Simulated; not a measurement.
# Zr3ScN3: one candidate of a structure search, part 2 of 2

Where does this trial cell of Zr3ScN3 go when cell and atoms are let free?

DFT PBE, scalar-relativistic, plane waves, PAW. Earlier steps stand in the parts before.

## 5. Relaxation on the finer mesh

The end of the coarse run is made exact in the group found at a tolerance of 0.06 Å and reduced to its primitive cell.

input.yaml

```yaml
crystal:
  lattice:
    - [4.8343719004, 0.0, 0.0]
    - [0.0, 4.8343719004, 0.0]
    - [0.0, 0.0, 4.8343719004]
  atoms:
    - { symbol: Zr, position: [0.0, 0.5, 0.0], spin: 0.11 }
    - { symbol: Zr, position: [0.0, 0.0, 0.5], spin: 0.11 }
    - { symbol: Zr, position: [0.5, 0.0, 0.0], spin: 0.11 }
    - { symbol: Sc, position: [0.0, 0.0, 0.0], spin: 0.27 }
    - { symbol: "N", position: [0.5, 0.5, 0.0], spin: -0.42 }
    - { symbol: "N", position: [0.0, 0.5, 0.5], spin: -0.42 }
    - { symbol: "N", position: [0.5, 0.0, 0.5], spin: -0.42 }
basis:
  ecutwfc: 420
kpoints:
  mp_grid: { grid: [8, 8, 8] }
hamiltonian:
  xc: pbe
scf:
  occupations: { method: gaussian, width: 0.1 }
output:
  forces: true
  stress: true
  eigenvalues: true
  populations: true
  write_density: true
  write_potential: true
  elf: true
  volumetric_format: npy
magnetization:
  spin_polarized: true
relax:
  adjacent_minimum: "off"
  f_tol: 0.01
  max_steps: 80
  cell: { stress_tol: 0.05 }
```

The run is started by

```console
dft run input.yaml --threads 1 --pin off --max-ram 2048MiB --backend cpu --events-out ev --progress --plain --runs-dir out
```

The log of the run:

```text
Warning: RAYON_NUM_THREADS=1 ignored (pool sized by the plan → 1); use --threads N
Engine: dft, aarch64-unknown-linux-gnu
Pseudopotentials: kind: paw
Pseudopotential: Zr, paw, valence charge 12, recommended cutoff 420 eV (normal), Zr.paw
Pseudopotential: Sc, paw, valence charge 11, recommended cutoff 420 eV (normal), Sc.paw
Pseudopotential: N, paw, valence charge 5, recommended cutoff 420 eV (normal), N.paw
Functional definition: PBE
  parameter kappa = 0.804
  parameter beta = 0.06672455060314922
  exchange = pbe_x(kappa = kappa, mu = beta*pi^2/3)
  correlation = pbe_c(beta = beta)
Crystal: 7 atoms, lattice volume = 112.985 Å³
Basis set: ecut = 420 eV, 2205 PW (Γ), exchange–correlation on 72×72×72 points (8 copies of the dense FFT grid, shifted against one another)
Bands: 39, of which v1, the nominal top of the filled ones, is band 31 counted from 1 (30 counted from 0)
Symmetry: 48 space group operations
Space group: Pm-3m (ITA 221), of the structure as read, at distance tolerance 4.8e-5 Å
Magnetic group: BNS 221.92 (UNI 1594), of the structure as read, at distance tolerance 4.8e-5 Å
k-points: 35 of 512
Non-local potential: Zr, projectors of the file, l = 0: 3, l = 1: 2, l = 2: 2, l = 3: 2
Non-local potential: Sc, projectors of the file, l = 0: 3, l = 1: 2, l = 2: 3, l = 3: 1
Non-local potential: N, projectors of the file, l = 0: 2, l = 1: 2, l = 2: 1
PAW form: soft (Blöchl's): semilocal exchange-correlation on the pseudo side does not see the compensation charge
PAW one-centre angular grid: Zr, 590 points (default); XC on 64 Gauss nodes
PAW one-centre angular grid: Sc, 590 points (default); XC on 64 Gauss nodes
PAW one-centre angular grid: N, 110 points (default); XC on 64 Gauss nodes
Initial density: superposition of atomic densities (chi_scale 0.1, normalization cell, long waves kept (reshape's long-wave potential 0.05 eV rms))
Starting moments: Σ|m| = 1.86 μB on 7 of 7 sites
Initial wavefunctions: pseudopotential atomic-orbital guess
Functional: x = pbe(κ = 0.804, μ = 0.2195149727645171), c = pbe(β = 0.06672455060314922)
SCF iter   1: F=—  HF=-15832.229904 eV  |F-HF|=—  |Δ(HF+E_count)|=         —  Δρ=7.72e-2 (↑6.79e-2 ↓7.72e-2)  dr2=5.50e1  dr2_m=4.34e-2  M=-0.630 μB ∫|m|=1.108 μB  β_m=0.30  ethr=3.10e-3  ⟨swp⟩=5.6  Hψ=11107  notcnv=0
Mixer restart at iter 1: flushing history
preconditioner: auto → Kerker (q_TF=auto, 2.469 Å⁻¹)  [metal: Δε(μ)=0.002 eV  Ē_g=5.872 eV  σ=0.100 eV  W_gap=0.01  n_scr=26 (ndim 8)  ℏωp=19.1 eV  f_vac=0.006  D(μ)=7.56/eV (n_scr^D=80)]
spin=Collinear: Kerker preconditioning applied to the charge; magnetization (m = ρ↑ − ρ↓) channel mixes plain (no charge-response kernel on spin).
SCF iter   2: F=—  HF=-15832.644781 eV  |F-HF|=—  |Δ(HF+E_count)|=   4.15e-1  Δρ=4.55e-2 (↑3.90e-2 ↓4.55e-2)  dr2=2.54e1  dr2_m=2.77e-2  M=-0.499 μB ∫|m|=0.954 μB  β_m=0.51  ethr=3.10e-3  ⟨swp⟩=3.3  Hψ=6045  notcnv=0  defer=107
SCF iter   3: F=—  HF=-15832.674727 eV  |F-HF|=—  |Δ(HF+E_count)|=   2.99e-2  Δρ=1.89e-2 (↑1.83e-2 ↓1.89e-2)  dr2=2.12e0  dr2_m=2.83e-2  M=-0.696 μB ∫|m|=0.940 μB  β_m=0.66  ethr=3.10e-3  ⟨swp⟩=3.6  Hψ=6233  notcnv=1  defer=143
SCF iter   4: F=—  HF=-15833.997959 eV  |F-HF|=—  |Δ(HF+E_count)|=    1.32e0  Δρ=1.41e-2 (↑5.78e-3 ↓1.41e-2)  dr2=5.16e-1  dr2_m=3.95e-2  M=-1.022 μB ∫|m|=1.201 μB  β_m=0.72  ethr=3.10e-3  ⟨swp⟩=2.2  Hψ=5042  notcnv=0  defer=146
SCF iter   5: F=—  HF=-15834.409376 eV  |F-HF|=—  |Δ(HF+E_count)|=   4.11e-1  Δρ=6.56e-3 (↑3.62e-3 ↓6.56e-3)  dr2=9.64e-2  dr2_m=1.01e-2  M=-1.172 μB ∫|m|=1.372 μB  β_m=0.86  ethr=8.32e-4  ⟨swp⟩=2.2  Hψ=4242  notcnv=0  defer=150
SCF iter   6: F=—  HF=-15834.435223 eV  |F-HF|=—  |Δ(HF+E_count)|=         —  Δρ=2.05e-3 (↑2.05e-3 ↓1.46e-3)  dr2=2.49e-2  dr2_m=7.53e-4  M=-1.291 μB ∫|m|=1.534 μB  β_m=0.86  ethr=1.55e-4  ⟨swp⟩=2.0  Hψ=4166  notcnv=0  defer=150
Mixer restart at iter 6: flushing history
SCF iter   7: F=—  HF=-15834.449242 eV  |F-HF|=—  |Δ(HF+E_count)|=   1.40e-2  Δρ=1.19e-3 (↑8.89e-4 ↓1.19e-3)  dr2=1.37e-2  dr2_m=3.47e-4  M=-1.327 μB ∫|m|=1.563 μB  β_m=0.93  ethr=4.02e-5  ⟨swp⟩=2.0  Hψ=3815  notcnv=0  defer=149
SCF iter   8: F=—  HF=-15834.448251 eV  |F-HF|=—  |Δ(HF+E_count)|=   9.91e-4  Δρ=6.91e-4 (↑6.91e-4 ↓5.28e-4)  dr2=2.42e-3  dr2_m=9.86e-5  M=-1.315 μB ∫|m|=1.565 μB  β_m=0.96  ethr=2.21e-5  ⟨swp⟩=2.0  Hψ=3521  notcnv=0  defer=149
SCF iter   9: F=—  HF=-15834.450123 eV  |F-HF|=—  |Δ(HF+E_count)|=   1.87e-3  Δρ=4.86e-4 (↑4.86e-4 ↓3.18e-4)  dr2=7.36e-4  dr2_m=7.04e-5  M=-1.296 μB ∫|m|=1.550 μB  β_m=0.98  ethr=3.90e-6  ⟨swp⟩=2.0  Hψ=4084  notcnv=0  defer=149
SCF iter  10: F=—  HF=-15834.450608 eV  |F-HF|=—  |Δ(HF+E_count)|=   4.85e-4  Δρ=2.08e-4 (↑1.67e-4 ↓2.08e-4)  dr2=2.16e-4  dr2_m=2.45e-6  M=-1.291 μB ∫|m|=1.542 μB  β_m=0.97  ethr=1.19e-6  ⟨swp⟩=2.0  Hψ=3805  notcnv=0  defer=149
SCF iter  11: F=—  HF=-15834.450906 eV  |F-HF|=—  |Δ(HF+E_count)|=   2.98e-4  Δρ=5.14e-5 (↑4.23e-5 ↓5.14e-5)  dr2=1.77e-5  dr2_m=2.56e-7  M=-1.291 μB ∫|m|=1.540 μB  β_m=0.99  ethr=3.49e-7  ⟨swp⟩=2.4  Hψ=3825  notcnv=0  defer=149
SCF iter  12: F=—  HF=-15834.451145 eV  |F-HF|=—  |Δ(HF+E_count)|=   2.39e-4  Δρ=3.48e-5 (↑3.48e-5 ↓2.17e-5)  dr2=4.29e-6  dr2_m=3.70e-7  M=-1.291 μB ∫|m|=1.539 μB  β_m=0.99  ethr=2.86e-8  ⟨swp⟩=2.5  Hψ=3994  notcnv=0  defer=149
SCF iter  13: F=—  HF=-15834.451147 eV  |F-HF|=—  |Δ(HF+E_count)|=   2.43e-6  Δρ=9.41e-6 (↑8.88e-6 ↓9.41e-6)  dr2=4.97e-7  dr2_m=3.52e-8  M=-1.290 μB ∫|m|=1.538 μB  β_m=1.00  ethr=6.92e-9  ⟨swp⟩=2.0  Hψ=3612  notcnv=0  defer=149
SCF iter  14: F=—  HF=-15834.451148 eV  |F-HF|=—  |Δ(HF+E_count)|=   2.26e-7  Δρ=2.27e-6 (↑2.27e-6 ↓1.41e-6)  dr2=2.61e-8  dr2_m=8.26e-10  M=-1.291 μB ∫|m|=1.538 μB  β_m=1.00  ethr=8.02e-10  ⟨swp⟩=2.1  Hψ=3706  notcnv=0  defer=149
iter 15 did not close the SCF: its close was put off until two iterations running show no level that it waits for move by more than its bar (scf_convergence_deferred on its scf_iter line)
SCF iter  15: F=-15834.451148 eV  HF=-15834.451148 eV  |F-HF|=1.16e-9  |Δ(HF+E_count)|=   1.91e-8  Δρ=8.00e-7 (↑8.00e-7 ↓4.63e-7)  dr2=2.29e-9  dr2_m=1.19e-10  M=-1.291 μB ∫|m|=1.538 μB  β_m=1.00  ethr=4.21e-11  ⟨swp⟩=13.4  Hψ=19212  notcnv=0
iter 16 did not close the SCF: its close was put off until two iterations running show no level that it waits for move by more than its bar (scf_convergence_deferred on its scf_iter line)
SCF iter  16: F=-15834.451148 eV  HF=-15834.451148 eV  |F-HF|=1.93e-10  |Δ(HF+E_count)|=  6.49e-10  Δρ=1.84e-7 (↑1.70e-7 ↓1.84e-7)  dr2=3.10e-10  dr2_m=2.08e-12  M=-1.291 μB ∫|m|=1.538 μB  β_m=1.00  ethr=3.69e-12  ⟨swp⟩=4.9  Hψ=13787  notcnv=0
SCF iter  17: F=-15834.451148 eV  HF=-15834.451148 eV  |F-HF|=1.82e-12  |Δ(HF+E_count)|=  4.91e-11  Δρ=4.65e-8 (↑4.61e-8 ↓4.65e-8)  dr2=2.11e-11  dr2_m=2.20e-13  M=-1.291 μB ∫|m|=1.538 μB  ethr=1.00e-12  ⟨swp⟩=4.5  Hψ=11478  notcnv=0
SCF 1 converged in 17 iterations: F = -15834.451148 eV  dr2 = 2.11e-11
relax step   1: F+E_penalty+E_count = -15834.45114767 eV  Δ(F+E_penalty+E_count) = +0.000e0 eV  max|allowed force component| = 1.843e-29 eV/Å  Δτ_max = 0.0000 Å  P = -0.222 GPa  Ω = 112.985 Å³  (17 SCF iters, accepted)
[... 16 lines left out ...]
relax step   2: F+E_penalty+E_count = -15834.45174046 eV  Δ(F+E_penalty+E_count) = -5.928e-4 eV  max|allowed force component| = 1.315e-29 eV/Å  Δτ_max = 0.0000 Å  P = +0.040 GPa  Ω = 112.717 Å³  energy of the carried Pulay correction = +4.403e-4 eV  (8 SCF iters, dr2 threshold 1.23e-7 eV, accepted)
[... 13 lines left out ...]
relax step   3: F+E_penalty+E_count = -15834.45146629 eV  Δ(F+E_penalty+E_count) = +2.742e-4 eV  max|allowed force component| = 1.612e-29 eV/Å  Δτ_max = 0.0000 Å  P = +0.035 GPa  Ω = 112.717 Å³  stress off target by 3.46e-2 GPa  SCF on the basis re-selected at this cell (its energy is not comparable with the rows above)  (8 SCF iters)
basis re-selected at this cell: Δ(F+E_penalty+E_count) = +2.742e-4 eV, ΔP = -0.006 GPa vs the last step (what re-selecting the basis moved, of the pressure what is left beyond the Pulay correction that the steps carried, after the strain that the cell walked since its last selection, with what the two solves' SCF thresholds leave and, on support functions, any second-order correction that the steps lacked; it is no measure of the basis error at this ecutwfc). This SCF's stress stands 3.46e-2 GPa from its target on what of the cell is left free (relax.cell.stress_tol is 5.00e-2 GPa) and its largest allowed force component is 1.61e-29 eV/Å (relax.f_tol is 1.00e-2 eV/Å): within both
SCF converged after 8 iterations
Magnetization: -1.2832 μB (30.3584 up, 31.6416 down)
Absolute magnetization: 1.5319 μB (∫|ρ↑−ρ↓|, with the PAW one-centre terms)
Spin contamination: 0.0995 ħ² per cell (⟨S²⟩ above its minimum at these occupations)
Per-site moments (μB) at R_I (Å): [(0.019426245522825354, 0.9963001100175081), (0.019426245522825385, 0.9963001100175081), (0.01942624552282532, 0.9963001100175081), (-0.018693113397175932, 0.9963001100175081), (-0.40769433606353994, 0.9963001100175081), (-0.4076943360635402, 0.9963001100175081), (-0.4076943360635401, 0.9963001100175081)]
Free energy (F): -15834.451466 eV
Harris-Foulkes:  -15834.451466 eV  (|F-HF|=9.09e-12)
Internal energy: -15834.421674 eV  (E = F + TS)
E sigma→0 (E₀):  -15834.436570 eV
Entropy (-TS):   -0.029792 eV (-4.256 meV/atom)
Fermi energy:    11.208263 eV
--- Per-component energies (eV) ---
  E_band       = -451.070730
  E_kinetic    = 1652.120798
  E_local      = -3811.670432  (includes V_loc(G=0)·N_el)
  E_nonlocal   = 472.018646
  E_hartree    = 1293.376016
  E_xc         = -769.345947
  E_vxc        = -930.994512  (∫ρ·V_xc dr)
  E_paw        = -10201.754959  (= ΣΔE_a)
  E_vpaw       = -419.297652  (= ΣTr[D̂ρ^β])
  E_aug_tail   = 0.000351  (compensation charges beyond the density's cutoff)
  E_ewald      = -4469.166148
  E_smearing   = -0.029792  (= −TS)
  E_closure    = -0.000000  (closes the sum)
  Σ components = -15834.451466   (vs F -15834.451466, Δ=0.00e0)
--- Forces (eV/Å), atoms counted from 1 ---
  atom   1  Zr     0.00000000    -0.00000000    -0.00000000
  atom   2  Zr     0.00000000    -0.00000000     0.00000000
  atom   3  Zr    -0.00000000    -0.00000000     0.00000000
  atom   4  Sc    -0.00000000     0.00000000     0.00000000
  atom   5  N      0.00000000    -0.00000000     0.00000000
  atom   6  N      0.00000000    -0.00000000     0.00000000
  atom   7  N      0.00000000    -0.00000000     0.00000000
  max |Σ_I F_I| component: 5.39e-29 eV/Å
--- Stress (GPa, compression-positive) ---
        0.034564       0.000000       0.000000
        0.000000       0.034564       0.000000
        0.000000       0.000000       0.034564
  P = ⅓ Tr σ = 0.0346 GPa (0.346 kbar)
--- Band table (eV; the first three rows and the last of 70) ---
  k-point 0 ↑: bands = ["-37.6012", "-37.2481", "-37.2481", "-36.1658", "-17.2529", "-17.2529", "-17.2529", "-15.2165", "-15.2165", "-15.2165", "-15.2157", "-15.2157", "-15.2157", "-13.7383", "-13.7383", "-13.7383", "-1.5975", "-1.0306", "-1.0306", "8.4674", "8.4674", "8.4674", "9.0512", "9.3487", "9.3487", "9.3487", "10.1056", "10.1056", "10.3737", "10.3737", "10.3737", "11.5914", "11.5914", "11.5914", "13.7335", "13.7335", "13.7335", "15.4609", "15.6376"]
[... 3 lines left out ...]
--- Relaxed structure (2 steps of the walk, 2 accepted, 1 SCFs on fresh bases) ---
  F+E_penalty+E_count = -15834.45146629 eV   max|allowed force component| = 1.612e-29 eV/Å   (the final SCF, on the basis selected at the relaxed cell)
  cell:  # Å, volume = 112.7168 Å³
    - [4.830545987963675, 0.0, 0.0]
    - [0.0, 4.830545987963675, 0.0]
    - [0.0, 0.0, 4.830545987963675]
  atoms:
    - { symbol: Zr, position: [1.194057267477048e-40, 0.5, -1.0855066067973163e-41] }
    - { symbol: Zr, position: [7.2728942655420195e-40, 2.5328487491937386e-41, 0.5] }
    - { symbol: Zr, position: [0.5, 1.013139499677495e-40, 3.980190891590159e-41] }
    - { symbol: Sc, position: [1.194057267477048e-40, -1.0131394996774952e-40, -3.618355355991054e-41] }
    - { symbol: N, position: [0.5, 0.5, -1.0855066067973163e-41] }
    - { symbol: N, position: [9.407723925576743e-41, 0.5, 0.5] }
    - { symbol: N, position: [0.5, -1.266424374596869e-40, 0.5] }
--- Löwdin populations: 7 sites ---
  site symbol       q [e]    m [muB]
     0     Zr     11.2863     0.0622
     1     Zr     11.2863     0.0622
     2     Zr     11.2863     0.0622
     3     Sc     10.9797    -0.0144
     4      N      5.6504    -0.4869
     5      N      5.6504    -0.4869
     6      N      5.6504    -0.4869
  spilling = 0.003391 (of n_electrons = 62.000000)
```

Wall time 1.8 min (1 thread of Arm Neoverse V1, shared host); peak memory 0.57 GiB.

The steps of the relaxation:

| step | E - E(step 1) (eV/cell) | largest force component (eV/Å) | pressure (GPa) | volume (Å³) |
| --- | --- | --- | --- | --- |
| 1 | 0.0000 | 0.0000 | -0.22 | 112.98 |
| 2 | -0.0006 | 0.0000 | 0.04 | 112.72 |
| 3 | -0.0003 | 0.0000 | 0.03 | 112.72 |

Step 1 is the start. Step 3 repeats the geometry before it on a plane-wave basis chosen anew for that cell, so its energy need not be comparable with the rows above.

|  | before | after | change |
| --- | --- | --- | --- |
| a (Å) | 4.834 | 4.831 | -0.1 % |
| b (Å) | 4.834 | 4.831 | -0.1 % |
| c (Å) | 4.834 | 4.831 | -0.1 % |
| volume (Å³/atom) | 16.14 | 16.10 | -0.2 % |
| shortest distance (Å) | 2.417 | 2.415 | -0.1 % |
| space group (0.01 Å) | Pm-3m | Pm-3m | same |

The run keeps the 48 symmetry operations of the start, so it could not have lowered the symmetry.

By site:

```
atom  moment in the atom's sphere (μB)  Löwdin electrons
 Zr1                              0.02             11.29
 Zr2                              0.02             11.29
 Zr3                              0.02             11.29
 Sc4                             -0.02             10.98
  N5                             -0.41              5.65
  N6                             -0.41              5.65
  N7                             -0.41              5.65
```

The Löwdin counts miss 0.21 of the 62 electrons, which the atomic orbitals do not span, so they are no charges.

Density in a lattice plane of the grid's cell (edges 4.83 and 4.83 Å, at 0.000 of the third edge), which holds Zr and Sc and N.

Values in e/Å³, 12 rows by 12 columns:
```
5.97 3.69 0.80 0.39 1.12 3.23 4.08 3.23 1.12 0.39 0.80 3.69
1.40 0.80 0.30 0.23 0.37 0.97 1.49 0.97 0.37 0.23 0.30 0.80
0.53 0.39 0.23 0.18 0.20 0.30 0.38 0.30 0.20 0.18 0.23 0.39
1.74 1.12 0.37 0.20 0.30 0.59 0.81 0.59 0.30 0.20 0.37 1.12
3.87 3.23 0.97 0.30 0.59 1.77 2.73 1.77 0.59 0.30 0.97 3.23
2.90 4.08 1.49 0.38 0.81 2.73 3.56 2.73 0.81 0.38 1.49 4.08
3.87 3.23 0.97 0.30 0.59 1.77 2.73 1.77 0.59 0.30 0.97 3.23
1.74 1.12 0.37 0.20 0.30 0.59 0.81 0.59 0.30 0.20 0.37 1.12
0.53 0.39 0.23 0.18 0.20 0.30 0.38 0.30 0.20 0.18 0.23 0.39
1.40 0.80 0.30 0.23 0.37 0.97 1.49 0.97 0.37 0.23 0.30 0.80
5.97 3.69 0.80 0.39 1.12 3.23 4.08 3.23 1.12 0.39 0.80 3.69
7.71 5.97 1.40 0.53 1.74 3.87 2.90 3.87 1.74 0.53 1.40 5.97
```
Columns run along the first of these edges and rows up along the second, over one cell in 12 and 12 even steps from the bottom left corner. Atoms in the plane (fractional): Zr at (0.00, 0.50), Zr at (0.50, 0.00), Sc at (0.00, 1.00), N at (0.50, 0.50).

ELF in the same plane.

Ten even steps from ' ' (0.01) to '@' (0.83):
```
::==##%%++::::==##@@%%++--++%%@@##==::::++%%##==
######**--::::--++%%@@@@%%@@@@%%++--::::--**####
####++--..::::::--++##%%@@%%##++--::::::..--++##
--::::..::::::::....::--==--::....::::::::..::::
::::::::::------::::::::::::::::::------::::::::
++++==--::::::--==++**********++==--::::::--==++
%%%%##++::..::==**%%@@@@@@@@@@%%**==::..::++##%%
%%@@@@%%++::::++%%@@@@@@@@@@@@@@%%++::::++%%@@@@
--++%%@@##--::++@@@@%%**==**%%@@@@++::--##@@%%++
  ::%%@@%%--::++@@@@##--..--##@@@@++::--%%@@%%::
--++%%@@##--::++@@@@%%**==**%%@@@@++::--##@@%%++
%%@@@@%%++::::++%%@@@@@@@@@@@@@@%%++::::++%%@@@@
%%%%##++::..::==**%%@@@@@@@@@@%%**==::..::++##%%
++++==--::::::--==++**********++==--::::::--==++
::::::::::------::::::::::::::::::------::::::::
--::::..::::::::....::--==--::....::::::::..::::
####++--..::::::--++##%%@@%%##++--::::::..--++##
######**--::::--++%%@@@@%%@@@@%%++--::::--**####
::==##%%++::::==##@@%%++--++%%@@##==::::++%%##==
  ..**%%**--::++%%@@**::  ::**@@%%++::--**%%**..
```
Columns run along the first of these edges and rows up along the second, over one cell in 24 and 20 even steps from the bottom left corner. Atoms in the plane (fractional): Zr at (0.00, 0.50), Zr at (0.50, 0.00), Sc at (0.00, 1.00), N at (0.50, 0.50).

Both are smooth fields of the valence electrons: close to the nuclei they are not physical.

Spin density (up less down) in a lattice plane of the grid's cell (edges 4.83 and 4.83 Å, at 0.000 of the third edge), which holds Zr and Sc and N.

Values in e/Å³, 12 rows by 12 columns:
```
-0.01 -0.01  0.00  0.00  0.00  0.00  0.00  0.00  0.00  0.00  0.00 -0.01
 0.00  0.00  0.00  0.00  0.00  0.00  0.00  0.00  0.00  0.00  0.00  0.00
 0.00  0.00  0.00  0.00  0.00  0.00  0.00  0.00  0.00  0.00  0.00  0.00
 0.00  0.00  0.00  0.00  0.00  0.00 -0.01  0.00  0.00  0.00  0.00  0.00
 0.00  0.00  0.00  0.00  0.00 -0.04 -0.07 -0.04  0.00  0.00  0.00  0.00
 0.00  0.00  0.00  0.00 -0.01 -0.07 -0.22 -0.07 -0.01  0.00  0.00  0.00
 0.00  0.00  0.00  0.00  0.00 -0.04 -0.07 -0.04  0.00  0.00  0.00  0.00
 0.00  0.00  0.00  0.00  0.00  0.00 -0.01  0.00  0.00  0.00  0.00  0.00
 0.00  0.00  0.00  0.00  0.00  0.00  0.00  0.00  0.00  0.00  0.00  0.00
 0.00  0.00  0.00  0.00  0.00  0.00  0.00  0.00  0.00  0.00  0.00  0.00
-0.01 -0.01  0.00  0.00  0.00  0.00  0.00  0.00  0.00  0.00  0.00 -0.01
-0.01 -0.01  0.00  0.00  0.00  0.00  0.00  0.00  0.00  0.00  0.00 -0.01
```
Columns run along the first of these edges and rows up along the second, over one cell in 12 and 12 even steps from the bottom left corner. Atoms in the plane (fractional): Zr at (0.00, 0.50), Zr at (0.50, 0.00), Sc at (0.00, 1.00), N at (0.50, 0.50).

Outside the cores ELF peaks at 0.84 in the shell around N, 0.7 Å from N.

## 6. Summary of results

This closing draws on all 2 parts. Changes of volume or cell count from the first structure of part 1.

```
                                                              quantity                                                                      value
                                symmetry at the end (tolerance 0.05 Å)                                                space group Pm-3m (No. 221)
                                                     conventional cell  a = 4.831 Å, b = 4.831 Å, c = 4.831 Å, α = 90.00°, β = 90.00°, γ = 90.00°
                                                                volume                                                              16.10 Å³/atom
energy over the elements (uncorrected; H, N, O, F and Cl as molecules)                                                              +0.70 eV/atom
                                                       gap on the mesh                                                               none (metal)
                                                          total moment                                                              -1.28 μB/cell
```

The space group Pm-3m (No. 221) is kept, and the volume per atom grows by 9.2 % from the first guess. With a positive formation energy it can't be a ground state. No finished test with a distortion of lower symmetry is shown, so the end may be a saddle point. Other magnetic orders were not searched.
